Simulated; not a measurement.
# C₂H₁₂ClGeNSi₂: one molecule under many settings

How do the results and run time of C₂H₁₂ClGeNSi₂ respond when the settings are drawn wide?

Method: the settings change from run to run; program: unnamed code, Gaussian basis.

## Step 1: The molecule

The geometry comes from an earlier relaxation with PBE0-D4 in a triple-zeta def2 set; it is a stationary point, not always the lowest conformer.

SMILES `C[SiH](C)[N]([GeH3])[SiH2]Cl`, 19 atoms, charge 0, spin multiplicity 1.

Atoms are counted from 1 here; the program's logs count them from 0.

Bond lengths: C1–Si2 1.865 Å, C1–H8 1.092 Å, C1–H9 1.094 Å, C1–H10 1.093 Å, Si2–C3 1.866 Å, Si2–N4 1.749 Å, Si2–H11 1.492 Å, C3–H12 1.093 Å, C3–H13 1.094 Å, C3–H14 1.093 Å, N4–Ge5 1.860 Å, N4–Si6 1.703 Å, Ge5–H15 1.537 Å, Ge5–H16 1.537 Å, Ge5–H17 1.536 Å, Si6–Cl7 2.070 Å, Si6–H18 1.483 Å, Si6–H19 1.479 Å. Angles: Si2–C1–H8 111.9°, Si2–C1–H9 109.2°, Si2–C1–H10 111.8°, H8–C1–H9 107.9°, H8–C1–H10 108.3°, H9–C1–H10 107.6°, C1–Si2–C3 110.6°, C1–Si2–N4 109.8°, C1–Si2–H11 109.6°, C3–Si2–N4 110.8°, C3–Si2–H11 108.8°, N4–Si2–H11 107.2°, Si2–C3–H12 110.3°, Si2–C3–H13 110.9°, Si2–C3–H14 111.5°, H12–C3–H13 108.3°, H12–C3–H14 108.0°, H13–C3–H14 107.7° and more.

## Step 2: wB97X-V/6-31G


The input, in.yaml:

```yaml
crystal:
  periodic: [false, false, false]
  atoms:
    - {symbol: C, position_ang: [-1.770416, -1.452493, -0.348254]}
    - {symbol: Si, position_ang: [-0.237072, -0.848891, 0.525360]}
    - {symbol: C, position_ang: [1.259975, -1.808521, -0.038762]}
    - {symbol: N, position_ang: [-0.023968, 0.862335, 0.232005]}
    - {symbol: Ge, position_ang: [1.218172, 1.778015, 1.270359]}
    - {symbol: Si, position_ang: [-0.698720, 1.676547, -1.102912]}
    - {symbol: Cl, position_ang: [0.096498, 1.019096, -2.897830]}
    - {symbol: H, position_ang: [-2.664467, -0.922449, -0.013587]}
    - {symbol: H, position_ang: [-1.910264, -2.516155, -0.135938]}
    - {symbol: H, position_ang: [-1.689675, -1.340470, -1.432904]}
    - {symbol: H, position_ang: [-0.396586, -1.026845, 1.998210]}
    - {symbol: H, position_ang: [1.407288, -1.682986, -1.114710]}
    - {symbol: H, position_ang: [1.140410, -2.875327, 0.169631]}
    - {symbol: H, position_ang: [2.167027, -1.470184, 0.468406]}
    - {symbol: H, position_ang: [2.275309, 2.418750, 0.356772]}
    - {symbol: H, position_ang: [0.497238, 2.864156, 2.084605]}
    - {symbol: H, position_ang: [1.862030, 0.742162, 2.203708]}
    - {symbol: H, position_ang: [-0.375553, 3.120146, -0.997981]}
    - {symbol: H, position_ang: [-2.157227, 1.463124, -1.226178]}
basis:
  gaussian: {orbitals: 6-31G}
hamiltonian: {xc: {name: wB97X-V}}
accuracy: high
output: {forces: true}
```

Launch:

```console
> dft run in.yaml --threads 4 --pin off --events-out ev --progress --plain --max-ram 66560MiB --backend cpu
```

What it wrote, cut to the lines that bear on the results:

```text
Functional definition: wB97X-V
  name "wB97X-V"
  cite "Mardirossian & Head-Gordon, Phys. Chem. Chem. Phys. 16, 9904 (2014) doi:10.1039/C3CP54374A"
  cite "Becke, J. Chem. Phys. 107, 8554 (1997) doi:10.1063/1.475007"
  cite "Vydrov & Van Voorhis, J. Chem. Phys. 133, 244103 (2010) doi:10.1063/1.3521275"
[...]
      + integral(e_c_pw_opposite_spin*poly(b97_u_opposite, cos0, cos1)) + vv10(b, c)
2985 factors; integrals over basis functions are off by at most 1.9e-8 eV
618 factors; integrals over basis functions are off by at most 2.3e-9 eV
[...]
mean field -88533.85546778 eV, -3253.5591780383 hartree, gradient 7.0e-8 eV, S^2 0.000000; 0 other end points of the search recorded, 0 dependent functions left out
[...]
reference -88533.85546754 eV, -3253.5591780293 hartree; 54, 54 occupied and 65, 65 virtual orbitals, 2985 factors
Total energy: -88533.85546754 eV, -3253.5591780293 hartree
Atom 0 at    -1.770416    -1.452493    -0.348254 Å, force    -0.426361    -0.182963    -0.251110 eV/Å
Atom 1 at    -0.237072    -0.848891     0.525360 Å, force    -0.177401    -0.583868     0.621371 eV/Å
Atom 2 at     1.259975    -1.808521    -0.038762 Å, force     0.431197    -0.283404    -0.162556 eV/Å
Atom 3 at    -0.023968     0.862335     0.232005 Å, force     1.013990     0.604670     0.796934 eV/Å
Atom 4 at     1.218172     1.778015     1.270359 Å, force    -0.185250    -0.165763    -0.014832 eV/Å
Atom 5 at    -0.698720     1.676547    -1.102912 Å, force    -1.306162     1.261853     0.899302 eV/Å
Atom 6 at     0.096498     1.019096    -2.897830 Å, force     0.863689    -0.704186    -1.939245 eV/Å
Atom 7 at    -2.664467    -0.922449    -0.013587 Å, force    -0.119322     0.056756     0.031951 eV/Å
Atom 8 at    -1.910264    -2.516155    -0.135938 Å, force    -0.051291    -0.122541    -0.003295 eV/Å
Atom 9 at    -1.689675    -1.340470    -1.432904 Å, force    -0.013049    -0.011998    -0.150880 eV/Å
Atom 10 at    -0.396586    -1.026845     1.998210 Å, force    -0.029268    -0.040028     0.306672 eV/Å
Atom 11 at     1.407288    -1.682986    -1.114710 Å, force     0.040763     0.007193    -0.134529 eV/Å
Atom 12 at     1.140410    -2.875327     0.169631 Å, force    -0.002057    -0.131466     0.009685 eV/Å
Atom 13 at     2.167027    -1.470184     0.468406 Å, force     0.126928     0.041116     0.044313 eV/Å
Atom 14 at     2.275309     2.418750     0.356772 Å, force     0.005551     0.023335     0.002043 eV/Å
Atom 15 at     0.497238     2.864156     2.084605 Å, force     0.039439     0.027800     0.008393 eV/Å
Atom 16 at     1.862030     0.742162     2.203708 Å, force     0.011058     0.026185     0.000581 eV/Å
Atom 17 at    -0.375553     3.120146    -0.997981 Å, force     0.060072     0.241769    -0.004455 eV/Å
Atom 18 at    -2.157227     1.463124    -1.226178 Å, force    -0.282528    -0.064461    -0.060342 eV/Å
Dipole moment:    -0.051196    -0.007518     0.498779 e Å
```

Run time: 42 s. Hardware: 4 threads of AMD EPYC 7R13, shared host; peak memory 1.3 GiB.

Largest force 2.237 eV/Å, dipole 2.41 D.

## Step 3: BLYP/def2-mTZVP

Options: density fitting with cc-pVTZ-jkfit, high accuracy.

Changes to in.yaml since step 2:

```diff
@@ -23,4 +23,4 @@
 basis:
-  gaussian: {orbitals: 6-31G}
-hamiltonian: {xc: {name: wB97X-V}}
+  gaussian: {orbitals: def2-mTZVP, fitting: {mean_field: cc-pVTZ-jkfit}}
+hamiltonian: {xc: {name: BLYP}}
 accuracy: high
```

Same command.

What it wrote, cut to the lines that bear on the results:

```text
Functional definition: BLYP
  name "BLYP"
  cite "Becke, Phys. Rev. A 38, 3098 (1988) doi:10.1103/PhysRevA.38.3098"
  cite "Lee, Yang & Parr, Phys. Rev. B 37, 785 (1988) doi:10.1103/PhysRevB.37.785"
[...]
1167 factors; integrals over basis functions are off by at most 1.5e-1 eV
[...]
mean field -88559.30947488 eV, -3254.4945955457 hartree, gradient 3.6e-8 eV, S^2 0.000000; 0 other end points of the search recorded, 0 dependent functions left out
[...]
reference -88559.30955804 eV, -3254.4945986021 hartree; 54, 54 occupied and 141, 141 virtual orbitals, 1167 factors
Total energy: -88559.30955804 eV, -3254.4945986021 hartree
Atom 0 at    -1.770416    -1.452493    -0.348254 Å, force    -0.148118    -0.083568    -0.059688 eV/Å
Atom 1 at    -0.237072    -0.848891     0.525360 Å, force    -0.101034    -0.332268     0.420196 eV/Å
[...]
Atom 9 at    -1.689675    -1.340470    -1.432904 Å, force    -0.063095    -0.035678    -0.170339 eV/Å
Atom 10 at    -0.396586    -1.026845     1.998210 Å, force    -0.020384    -0.034968     0.101584 eV/Å
Atom 11 at     1.407288    -1.682986    -1.114710 Å, force     0.083747    -0.029327    -0.174622 eV/Å
Atom 12 at     1.140410    -2.875327     0.169631 Å, force     0.041838    -0.215482     0.013463 eV/Å
Atom 13 at     2.167027    -1.470184     0.468406 Å, force     0.195497    -0.002009     0.052105 eV/Å
Atom 14 at     2.275309     2.418750     0.356772 Å, force     0.175087     0.106062    -0.101441 eV/Å
Atom 15 at     0.497238     2.864156     2.084605 Å, force    -0.082495     0.173042     0.137070 eV/Å
Atom 16 at     1.862030     0.742162     2.203708 Å, force     0.109700    -0.097509     0.143714 eV/Å
Atom 17 at    -0.375553     3.120146    -0.997981 Å, force    -0.018030     0.080827     0.008392 eV/Å
Atom 18 at    -2.157227     1.463124    -1.226178 Å, force    -0.088069     0.015890    -0.000019 eV/Å
Dipole moment:     0.001936    -0.050430     0.323422 e Å
```

Run time: 6 s. Hardware: 4 threads of AMD EPYC 7R13, shared host.

Largest force 0.867 eV/Å, dipole 1.57 D.

## Step 4: revPBE0/aug-cc-pVTZ

Set apart from the defaults: unrestricted orbitals, coordinates scaled by 0.92.

The input, in.yaml:

```yaml
crystal:
  periodic: [false, false, false]
  atoms:
    - {symbol: C, position_ang: [-1.628782, -1.336294, -0.320393]}
    - {symbol: Si, position_ang: [-0.218106, -0.780980, 0.483331]}
    - {symbol: C, position_ang: [1.159177, -1.663839, -0.035661]}
    - {symbol: N, position_ang: [-0.022050, 0.793349, 0.213445]}
    - {symbol: Ge, position_ang: [1.120718, 1.635774, 1.168731]}
    - {symbol: Si, position_ang: [-0.642823, 1.542423, -1.014679]}
    - {symbol: Cl, position_ang: [0.088778, 0.937569, -2.666004]}
    - {symbol: H, position_ang: [-2.451309, -0.848653, -0.012500]}
    - {symbol: H, position_ang: [-1.757443, -2.314862, -0.125063]}
    - {symbol: H, position_ang: [-1.554501, -1.233232, -1.318272]}
    - {symbol: H, position_ang: [-0.364859, -0.944697, 1.838353]}
    - {symbol: H, position_ang: [1.294705, -1.548347, -1.025534]}
    - {symbol: H, position_ang: [1.049177, -2.645301, 0.156060]}
    - {symbol: H, position_ang: [1.993665, -1.352569, 0.430934]}
    - {symbol: H, position_ang: [2.093284, 2.225250, 0.328230]}
    - {symbol: H, position_ang: [0.457459, 2.635023, 1.917836]}
    - {symbol: H, position_ang: [1.713067, 0.682789, 2.027412]}
    - {symbol: H, position_ang: [-0.345509, 2.870534, -0.918142]}
    - {symbol: H, position_ang: [-1.984649, 1.346074, -1.128084]}
basis:
  gaussian: {orbitals: aug-cc-pVTZ}
magnetization: {spin_polarized: true, initial_magnetization: 0}
hamiltonian: {xc: {name: revPBE0}}
output: {forces: true}
```

Launch:

```console
> dft run in.yaml --threads 4 --pin off --events-out ev --progress --plain --max-ram 66560MiB --backend cuda --devices 0, --max-vram 37GiB
```

What it wrote, cut to the lines that bear on the results:

```text
Functional definition: revPBE0
  name "revPBE0"
  cite "Zhang & Yang, Phys. Rev. Lett. 80, 890 (1998) doi:10.1103/PhysRevLett.80.890"
  cite "Adamo & Barone, J. Chem. Phys. 110, 6158 (1999) doi:10.1063/1.478522"
  cite "Perdew, Burke & Ernzerhof, Phys. Rev. Lett. 77, 3865 (1996) doi:10.1103/PhysRevLett.77.3865"
[...]
2952 factors; their error is unknown
[...]
mean field -88548.48829127 eV, -3254.0969243832 hartree, gradient 3.2e-5 eV, S^2 0.000000; 0 other end points of the search recorded, 0 dependent functions left out
[...]
reference -88548.48837034 eV, -3254.0969272890 hartree; 54, 54 occupied and 569, 569 virtual orbitals, 2952 factors
Total energy: -88548.48837034 eV, -3254.0969272890 hartree
Atom 0 at    -1.628782    -1.336294    -0.320393 Å, force    -0.363505    -0.134490    -0.076617 eV/Å
[...]
Atom 9 at    -1.554501    -1.233232    -1.318272 Å, force     0.180282     0.311899    -3.696539 eV/Å
Atom 10 at    -0.364859    -0.944697     1.838353 Å, force    -0.350731    -0.435149     2.950288 eV/Å
Atom 11 at     1.294705    -1.548347    -1.025534 Å, force     0.557462     0.367778    -3.675597 eV/Å
Atom 12 at     1.049177    -2.645301     0.156060 Å, force    -0.326090    -3.666634     0.680829 eV/Å
Atom 13 at     1.993665    -1.352569     0.430934 Å, force     3.159933     1.075369     1.689967 eV/Å
Atom 14 at     2.093284     2.225250     0.328230 Å, force     2.012748     1.212641    -1.620497 eV/Å
Atom 15 at     0.457459     2.635023     1.917836 Å, force    -1.249971     2.034277     1.552013 eV/Å
Atom 16 at     1.713067     0.682789     2.027412 Å, force     1.279426    -1.816737     1.782349 eV/Å
Atom 17 at    -0.345509     2.870534    -0.918142 Å, force     0.526046     3.003919     0.208210 eV/Å
Atom 18 at    -1.984649     1.346074    -1.128084 Å, force    -3.053087    -0.266502    -0.216734 eV/Å
Dipole moment:     0.023596    -0.111318     0.180335 e Å
```

Run time: 9.5 s. Hardware: 1 × H100 (card shared with other runs) with 4 threads of AMD EPYC 7R13, shared host; peak host memory 1.6 GiB.

Largest force 4.885 eV/Å, dipole 1.02 D, ⟨S²⟩ 0.000.

(Continued in part 2 of 2.)
